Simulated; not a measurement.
# NiBi: magnetism under pressure and tension, part 2 of 4

Aim: scale the cell of NiBi and follow its moments, with and without spin polarisation. The runs shown use PAW.

DFT PBEsol; a Materials Project cell. Earlier steps stand in the parts before.

**10. Volume scaled by 0.86, PAW**

input.yaml reads:

```yaml
crystal:
  lattice:
    - [3.9160295116, 0.0, 0.0]
    - [-1.9580147558, 3.3913810391, 0.0]
    - [0.0, 0.0, 4.9866980233]
  atoms:
    - { symbol: Ni, position: [0.0, 0.0, 0.5], spin: 1.5 }
    - { symbol: Ni, position: [0.0, 0.0, 0.0], spin: 1.5 }
    - { symbol: Bi, position: [0.3333333333, 0.6666666667, 0.25] }
    - { symbol: Bi, position: [0.6666666667, 0.3333333333, 0.75] }
magnetization:
  spin_polarized: true
kpoints:
  mp_grid: { grid: [10, 10, 7] }
scf:
  occupations: { method: fermi_dirac, width: 0.05 }
  lower_state_search: "off"
hamiltonian:
  xc: pbesol
  pseudopotentials: { kind: paw }
output:
  forces: true
  stress: true
  eigenvalues: true
  populations: true
```

Command:

```bash
$ dft run input.yaml --threads 2 --pin off --max-ram 6144MiB --backend cpu --events-out ev --progress --plain --runs-dir out
```

What it wrote, shortened:

```text
[...]
Pseudopotentials: kind: paw
Pseudopotential: Ni, paw, valence charge 18, recommended cutoff 420 eV (normal)
Pseudopotential: Bi, paw, valence charge 15, recommended cutoff 420 eV (normal)
Functional definition: PBEsol
[...]
Crystal: 4 atoms, lattice volume = 66.227 Å³
Basis set: ecut = 420 eV, 1289 PW (Γ), exchange–correlation on 54×54×72 points (8 copies of the dense FFT grid, shifted against one another)
Bands: 42, of which v1, the nominal top of the filled ones, is band 33 counted from 1 (32 counted from 0)
Symmetry: 24 space group operations
[...]
WARN: the starting moments were not kept: the SCF closed with an absolute magnetisation of 8.9e-6 μB, where they sum to 3 μB in size (2 sites). That is at most 0.1 of that sum. Measured as dr2_m measures the in/out step, that magnetisation stands 6.9e-12 eV from none, at or under the [...]
  atom   3  Bi    -0.00000000    -0.00000000    -0.00000000
  atom   4  Bi     0.00000000     0.00000000     0.00000000
[...]
--- Stress (GPa, compression-positive) ---
       19.173603      -0.000000       0.000000
       -0.000000      19.173603       0.000000
        0.000000       0.000000      18.513307
  P = ⅓ Tr σ = 18.9535 GPa (189.535 kbar)
--- Band table (eV; the first three rows and the last of 112) ---
[...]
--- Löwdin populations: 4 sites ---
  site symbol       q [e]    m [muB]
     0     Ni     17.6472    -0.0000
     1     Ni     17.6472    -0.0000
     2     Bi     15.1203     0.0000
     3     Bi     15.1203     0.0000
  spilling = 0.007046 (of n_electrons = 66.000000)
```

Wall time 12 s (2 threads of AMD EPYC 7R43 (Zen 3), shared host); peak memory 0.56 GiB.

Result: total moment 0.00 μB; site moments Ni1 0.00, Ni2 0.00, Bi3 0.00, Bi4 0.00 μB; pressure 18.95 GPa; no gap.

**11. Volume scaled by 0.86, no spin polarisation, PAW**

input.yaml reads:

```yaml
crystal:
  lattice:
    - [3.9160295116, 0.0, 0.0]
    - [-1.9580147558, 3.3913810391, 0.0]
    - [0.0, 0.0, 4.9866980233]
  atoms:
    - { symbol: Ni, position: [0.0, 0.0, 0.5] }
    - { symbol: Ni, position: [0.0, 0.0, 0.0] }
    - { symbol: Bi, position: [0.3333333333, 0.6666666667, 0.25] }
    - { symbol: Bi, position: [0.6666666667, 0.3333333333, 0.75] }
kpoints:
  mp_grid: { grid: [10, 10, 7] }
scf:
  occupations: { method: fermi_dirac, width: 0.05 }
  lower_state_search: "off"
hamiltonian:
  xc: pbesol
  pseudopotentials: { kind: paw }
output:
  forces: true
  stress: true
  eigenvalues: true
  write_density: true
  write_potential: true
  elf: true
  volumetric_format: npy
```

Command:

```bash
$ dft run input.yaml --threads 2 --pin off --max-ram 6144MiB --backend cpu --events-out ev --progress --plain --runs-dir out
```

What it wrote, shortened:

```text
[...]
[... 4 set-up lines as earlier in the session ...]
[...]
Crystal: 4 atoms, lattice volume = 66.227 Å³
Basis set: ecut = 420 eV, 1289 PW (Γ), exchange–correlation on 54×54×72 points (8 copies of the dense FFT grid, shifted against one another)
[...]
  atom   1  Ni     0.00000000    -0.00000000     0.00000000
  atom   2  Ni     0.00000000    -0.00000000    -0.00000000
  atom   3  Bi    -0.00000000    -0.00000000    -0.00000000
  atom   4  Bi     0.00000000     0.00000000     0.00000000
[...]
--- Stress (GPa, compression-positive) ---
       19.173698       0.000000       0.000000
       -0.000000      19.173698       0.000000
        0.000000       0.000000      18.513428
  P = ⅓ Tr σ = 18.9536 GPa (189.536 kbar)
--- Band table (eV; the first three rows and the last of 56) ---
[...]
```

It took 4.1 s on 2 threads of AMD EPYC 7R43 (Zen 3), shared host; peak memory 0.48 GiB.

In short: pressure 18.95 GPa; no gap.

Density in a lattice plane of the grid's cell (edges 3.92 and 4.99 Å, at 0.000 of the third edge), which holds Ni.

Ten even steps from '0' (0.18 e/Å³) to '9' (60.78 e/Å³):
```
531000000000000013
110000000000000001
000000000000000000
000000000000000000
000000000000000000
000000000000000000
000000000000000000
100000000000000000
531000000000000013
952000000000000025
531000000000000013
100000000000000000
000000000000000000
000000000000000000
000000000000000000
000000000000000000
000000000000000000
110000000000000001
531000000000000013
962000000000000026
```
Columns run along the first of these edges and rows up along the second, over one cell in 18 and 20 even steps from the bottom left corner. Atoms in the plane (fractional): Ni at (0.00, 0.50), Ni at (0.00, 0.00).

ELF in the same plane.

Ten even steps from '0' (0.19) to '9' (0.73):
```
753100111111100135
321001222222210012
000002222222220000
000123333333332100
111223333333332211
000122333333322100
000002222222220000
321001222222210012
753100111111100135
973100111111100137
753100111111100135
321001222222210012
000002222222220000
000122333333322100
111223333333332211
000123333333332100
000002222222220000
321001222222210012
753100111111100135
974100111111100147
```
Columns run along the first of these edges and rows up along the second, over one cell in 18 and 20 even steps from the bottom left corner. Atoms in the plane (fractional): Ni at (0.00, 0.50), Ni at (0.00, 0.00).

Both are smooth fields of the valence electrons: close to the nuclei they are not physical.

**12. Volume scaled by 0.92, PAW**

input.yaml reads:

```yaml
crystal:
  lattice:
    - [4.0050605049, 0.0, 0.0]
    - [-2.0025302524, 3.4684841409, 0.0]
    - [0.0, 0.0, 5.1000706821]
  atoms:
    - { symbol: Ni, position: [0.0, 0.0, 0.5], spin: 1.5 }
    - { symbol: Ni, position: [0.0, 0.0, 0.0], spin: 1.5 }
    - { symbol: Bi, position: [0.3333333333, 0.6666666667, 0.25] }
    - { symbol: Bi, position: [0.6666666667, 0.3333333333, 0.75] }
magnetization:
  spin_polarized: true
kpoints:
  mp_grid: { grid: [10, 10, 7] }
scf:
  occupations: { method: fermi_dirac, width: 0.05 }
  lower_state_search: "off"
hamiltonian:
  xc: pbesol
  pseudopotentials: { kind: paw }
output:
  forces: true
  stress: true
  eigenvalues: true
  populations: true
```

Command:

```bash
$ dft run input.yaml --threads 2 --pin off --max-ram 6144MiB --backend cpu --events-out ev --progress --plain --runs-dir out
```

What it wrote, shortened:

```text
[...]
[... 4 set-up lines as earlier in the session ...]
[...]
Crystal: 4 atoms, lattice volume = 70.848 Å³
Basis set: ecut = 420 eV, 1397 PW (Γ), exchange–correlation on 54×54×72 points (8 copies of the dense FFT grid, shifted against one another)
Bands: 42, of which v1, the nominal top of the filled ones, is band 33 counted from 1 (32 counted from 0)
[... 1 set-up line as earlier in the session ...]
[...]
WARN: the starting moments were not kept: the SCF closed with an absolute magnetisation of 1.8e-6 μB, where they sum to 3 μB in size (2 sites). That is at most 0.1 of that sum. Measured as dr2_m measures the in/out step, that magnetisation stands 6.0e-13 eV from none, at or under the [...]
  atom   3  Bi     0.00000000    -0.00000000     0.00000000
  atom   4  Bi    -0.00000000     0.00000000     0.00000000
[...]
--- Stress (GPa, compression-positive) ---
        8.002839       0.000000       0.000000
       -0.000000       8.002839       0.000000
        0.000000       0.000000       7.156090
  P = ⅓ Tr σ = 7.7206 GPa (77.206 kbar)
--- Band table (eV; the first three rows and the last of 112) ---
[...]
--- Löwdin populations: 4 sites ---
  site symbol       q [e]    m [muB]
     0     Ni     17.6412     0.0000
     1     Ni     17.6412     0.0000
     2     Bi     15.1324    -0.0000
     3     Bi     15.1324    -0.0000
  spilling = 0.006863 (of n_electrons = 66.000000)
```

It took 13 s on 2 threads of AMD EPYC 7R43 (Zen 3), shared host; peak memory 0.58 GiB.

Result: total moment 0.00 μB; site moments Ni1 0.00, Ni2 0.00, Bi3 0.00, Bi4 0.00 μB; pressure 7.72 GPa; no gap.

**13. Volume scaled by 0.92, no spin polarisation, PAW**

input.yaml reads:

```yaml
crystal:
  lattice:
    - [4.0050605049, 0.0, 0.0]
    - [-2.0025302524, 3.4684841409, 0.0]
    - [0.0, 0.0, 5.1000706821]
  atoms:
    - { symbol: Ni, position: [0.0, 0.0, 0.5] }
    - { symbol: Ni, position: [0.0, 0.0, 0.0] }
    - { symbol: Bi, position: [0.3333333333, 0.6666666667, 0.25] }
    - { symbol: Bi, position: [0.6666666667, 0.3333333333, 0.75] }
kpoints:
  mp_grid: { grid: [10, 10, 7] }
scf:
  occupations: { method: fermi_dirac, width: 0.05 }
  lower_state_search: "off"
hamiltonian:
  xc: pbesol
  pseudopotentials: { kind: paw }
output:
  forces: true
  stress: true
  eigenvalues: true
```

Command:

```bash
$ dft run input.yaml --threads 2 --pin off --max-ram 6144MiB --backend cpu --events-out ev --progress --plain --runs-dir out
```

What it wrote, shortened:

```text
[...]
[... 4 set-up lines as earlier in the session ...]
[...]
Crystal: 4 atoms, lattice volume = 70.848 Å³
Basis set: ecut = 420 eV, 1397 PW (Γ), exchange–correlation on 54×54×72 points (8 copies of the dense FFT grid, shifted against one another)
[...]
  atom   1  Ni    -0.00000000     0.00000000     0.00000000
  atom   2  Ni     0.00000000     0.00000000    -0.00000000
  atom   3  Bi     0.00000000    -0.00000000     0.00000000
  atom   4  Bi    -0.00000000     0.00000000     0.00000000
[...]
--- Stress (GPa, compression-positive) ---
        8.002978      -0.000000       0.000000
       -0.000000       8.002978       0.000000
        0.000000       0.000000       7.156209
  P = ⅓ Tr σ = 7.7207 GPa (77.207 kbar)
--- Band table (eV; the first three rows and the last of 56) ---
[...]
```

Run time: 2.8 s. Hardware: 2 threads of AMD EPYC 7R43 (Zen 3), shared host; peak memory 0.49 GiB.

In short: pressure 7.72 GPa; no gap.

**14. Volume scaled by 0.96, PAW**

input.yaml reads:

```yaml
crystal:
  lattice:
    - [4.0622833861, 0.0, 0.0]
    - [-2.031141693, 3.5180406097, 0.0]
    - [0.0, 0.0, 5.1729386796]
  atoms:
    - { symbol: Ni, position: [0.0, 0.0, 0.5], spin: 1.5 }
    - { symbol: Ni, position: [0.0, 0.0, 0.0], spin: 1.5 }
    - { symbol: Bi, position: [0.3333333333, 0.6666666667, 0.25] }
    - { symbol: Bi, position: [0.6666666667, 0.3333333333, 0.75] }
magnetization:
  spin_polarized: true
kpoints:
  mp_grid: { grid: [10, 10, 7] }
scf:
  occupations: { method: fermi_dirac, width: 0.05 }
  lower_state_search: "off"
hamiltonian:
  xc: pbesol
  pseudopotentials: { kind: paw }
output:
  forces: true
  stress: true
  eigenvalues: true
  populations: true
```

Command:

```bash
$ dft run input.yaml --threads 2 --pin off --max-ram 6144MiB --backend cpu --events-out ev --progress --plain --runs-dir out
```

What it wrote, shortened:

```text
[...]
[... 4 set-up lines as earlier in the session ...]
[...]
Crystal: 4 atoms, lattice volume = 73.928 Å³
Basis set: ecut = 420 eV, 1421 PW (Γ), exchange–correlation on 60×60×72 points (8 copies of the dense FFT grid, shifted against one another)
Bands: 42, of which v1, the nominal top of the filled ones, is band 33 counted from 1 (32 counted from 0)
[... 1 set-up line as earlier in the session ...]
[...]
WARN: the starting moments were not kept: the SCF closed with an absolute magnetisation of 1.0e-5 μB, where they sum to 3 μB in size (2 sites). That is at most 0.1 of that sum. Measured as dr2_m measures the in/out step, that magnetisation stands 7.1e-11 eV from none, at or under the [...]
  atom   3  Bi     0.00000000    -0.00000000    -0.00000000
  atom   4  Bi    -0.00000000     0.00000000     0.00000000
[...]
--- Stress (GPa, compression-positive) ---
        2.499582       0.000000       0.000000
        0.000000       2.499582       0.000000
        0.000000       0.000000       1.592351
  P = ⅓ Tr σ = 2.1972 GPa (21.972 kbar)
--- Band table (eV; the first three rows and the last of 112) ---
[...]
--- Löwdin populations: 4 sites ---
  site symbol       q [e]    m [muB]
     0     Ni     17.6382    -0.0000
     1     Ni     17.6382    -0.0000
     2     Bi     15.1393     0.0000
     3     Bi     15.1393     0.0000
  spilling = 0.006743 (of n_electrons = 66.000000)
```

It took 15 s on 2 threads of AMD EPYC 7R43 (Zen 3), shared host; peak memory 0.59 GiB.

Result: total moment 0.00 μB; site moments Ni1 0.00, Ni2 0.00, Bi3 0.00, Bi4 0.00 μB; pressure 2.20 GPa; no gap.

**15. Volume scaled by 0.96, no spin polarisation, PAW**

input.yaml reads:

```yaml
crystal:
  lattice:
    - [4.0622833861, 0.0, 0.0]
    - [-2.031141693, 3.5180406097, 0.0]
    - [0.0, 0.0, 5.1729386796]
  atoms:
    - { symbol: Ni, position: [0.0, 0.0, 0.5] }
    - { symbol: Ni, position: [0.0, 0.0, 0.0] }
    - { symbol: Bi, position: [0.3333333333, 0.6666666667, 0.25] }
    - { symbol: Bi, position: [0.6666666667, 0.3333333333, 0.75] }
kpoints:
  mp_grid: { grid: [10, 10, 7] }
scf:
  occupations: { method: fermi_dirac, width: 0.05 }
  lower_state_search: "off"
hamiltonian:
  xc: pbesol
  pseudopotentials: { kind: paw }
output:
  forces: true
  stress: true
  eigenvalues: true
```

Command:

```bash
$ dft run input.yaml --threads 2 --pin off --max-ram 6144MiB --backend cpu --events-out ev --progress --plain --runs-dir out
```

What it wrote, shortened:

```text
[...]
[... 4 set-up lines as earlier in the session ...]
[...]
Crystal: 4 atoms, lattice volume = 73.928 Å³
Basis set: ecut = 420 eV, 1421 PW (Γ), exchange–correlation on 60×60×72 points (8 copies of the dense FFT grid, shifted against one another)
[...]
  atom   1  Ni     0.00000000     0.00000000     0.00000000
  atom   2  Ni    -0.00000000     0.00000000     0.00000000
  atom   3  Bi    -0.00000000    -0.00000000    -0.00000000
  atom   4  Bi     0.00000000     0.00000000     0.00000000
[...]
--- Stress (GPa, compression-positive) ---
        2.499800       0.000000       0.000000
       -0.000000       2.499800       0.000000
        0.000000       0.000000       1.592634
  P = ⅓ Tr σ = 2.1974 GPa (21.974 kbar)
--- Band table (eV; the first three rows and the last of 56) ---
[...]
```

Wall time 4.1 s (2 threads of AMD EPYC 7R43 (Zen 3), shared host); peak memory 0.49 GiB.

In short: pressure 2.20 GPa; no gap.

**16. Volume scaled by 1.04, PAW**

input.yaml reads:

```yaml
crystal:
  lattice:
    - [4.1721276289, 0.0, 0.0]
    - [-2.0860638144, 3.6131685144, 0.0]
    - [0.0, 0.0, 5.3128150689]
  atoms:
    - { symbol: Ni, position: [0.0, 0.0, 0.5], spin: 1.5 }
    - { symbol: Ni, position: [0.0, 0.0, 0.0], spin: 1.5 }
    - { symbol: Bi, position: [0.3333333333, 0.6666666667, 0.25] }
    - { symbol: Bi, position: [0.6666666667, 0.3333333333, 0.75] }
magnetization:
  spin_polarized: true
kpoints:
  mp_grid: { grid: [10, 10, 7] }
scf:
  occupations: { method: fermi_dirac, width: 0.05 }
  lower_state_search: "off"
hamiltonian:
  xc: pbesol
  pseudopotentials: { kind: paw }
output:
  forces: true
  stress: true
  eigenvalues: true
  populations: true
```

Command:

```bash
$ dft run input.yaml --threads 2 --pin off --max-ram 6144MiB --backend cpu --events-out ev --progress --plain --runs-dir out
```

What it wrote, shortened:

```text
[...]
[... 4 set-up lines as earlier in the session ...]
[...]
Crystal: 4 atoms, lattice volume = 80.089 Å³
Basis set: ecut = 420 eV, 1535 PW (Γ), exchange–correlation on 60×60×72 points (8 copies of the dense FFT grid, shifted against one another)
Bands: 42, of which v1, the nominal top of the filled ones, is band 33 counted from 1 (32 counted from 0)
[... 1 set-up line as earlier in the session ...]
[...]
WARN: the starting moments were not kept: the SCF closed with an absolute magnetisation of 1.9e-6 μB, where they sum to 3 μB in size (2 sites). That is at most 0.1 of that sum. Measured as dr2_m measures the in/out step, that magnetisation stands 3.4e-13 eV from none, at or under the [...]
  atom   3  Bi    -0.00000000     0.00000000     0.00000000
  atom   4  Bi     0.00000000    -0.00000000     0.00000000
[...]
--- Stress (GPa, compression-positive) ---
       -5.163992       0.000000       0.000000
        0.000000      -5.163992       0.000000
        0.000000       0.000000      -6.100937
  P = ⅓ Tr σ = -5.4763 GPa (-54.763 kbar)
--- Band table (eV; the first three rows and the last of 112) ---
[...]
--- Löwdin populations: 4 sites ---
  site symbol       q [e]    m [muB]
     0     Ni     17.6348    -0.0000
     1     Ni     17.6348    -0.0000
     2     Bi     15.1506    -0.0000
     3     Bi     15.1506    -0.0000
  spilling = 0.006504 (of n_electrons = 66.000000)
```

Wall time 15 s (2 threads of AMD EPYC 7R43 (Zen 3), shared host); peak memory 0.6 GiB.

Read from it: total moment 0.00 μB; site moments Ni1 0.00, Ni2 0.00, Bi3 0.00, Bi4 0.00 μB; pressure -5.48 GPa; no gap.

**17. Volume scaled by 1.04, no spin polarisation, PAW**

input.yaml reads:

```yaml
crystal:
  lattice:
    - [4.1721276289, 0.0, 0.0]
    - [-2.0860638144, 3.6131685144, 0.0]
    - [0.0, 0.0, 5.3128150689]
  atoms:
    - { symbol: Ni, position: [0.0, 0.0, 0.5] }
    - { symbol: Ni, position: [0.0, 0.0, 0.0] }
    - { symbol: Bi, position: [0.3333333333, 0.6666666667, 0.25] }
    - { symbol: Bi, position: [0.6666666667, 0.3333333333, 0.75] }
kpoints:
  mp_grid: { grid: [10, 10, 7] }
scf:
  occupations: { method: fermi_dirac, width: 0.05 }
  lower_state_search: "off"
hamiltonian:
  xc: pbesol
  pseudopotentials: { kind: paw }
output:
  forces: true
  stress: true
  eigenvalues: true
```

Command:

```bash
$ dft run input.yaml --threads 2 --pin off --max-ram 6144MiB --backend cpu --events-out ev --progress --plain --runs-dir out
```

What it wrote, shortened:

```text
[...]
[... 4 set-up lines as earlier in the session ...]
[...]
Crystal: 4 atoms, lattice volume = 80.089 Å³
Basis set: ecut = 420 eV, 1535 PW (Γ), exchange–correlation on 60×60×72 points (8 copies of the dense FFT grid, shifted against one another)
[...]
  atom   1  Ni     0.00000000     0.00000000     0.00000000
  atom   2  Ni    -0.00000000     0.00000000    -0.00000000
  atom   3  Bi    -0.00000000     0.00000000     0.00000000
  atom   4  Bi     0.00000000    -0.00000000     0.00000000
[...]
--- Stress (GPa, compression-positive) ---
       -5.163765       0.000000       0.000000
        0.000000      -5.163765       0.000000
        0.000000       0.000000      -6.100548
  P = ⅓ Tr σ = -5.4760 GPa (-54.760 kbar)
--- Band table (eV; the first three rows and the last of 56) ---
[...]
```

It took 3.5 s on 2 threads of AMD EPYC 7R43 (Zen 3), shared host; peak memory 0.51 GiB.

Result: pressure -5.48 GPa; no gap.

[end of part 2 of 4]
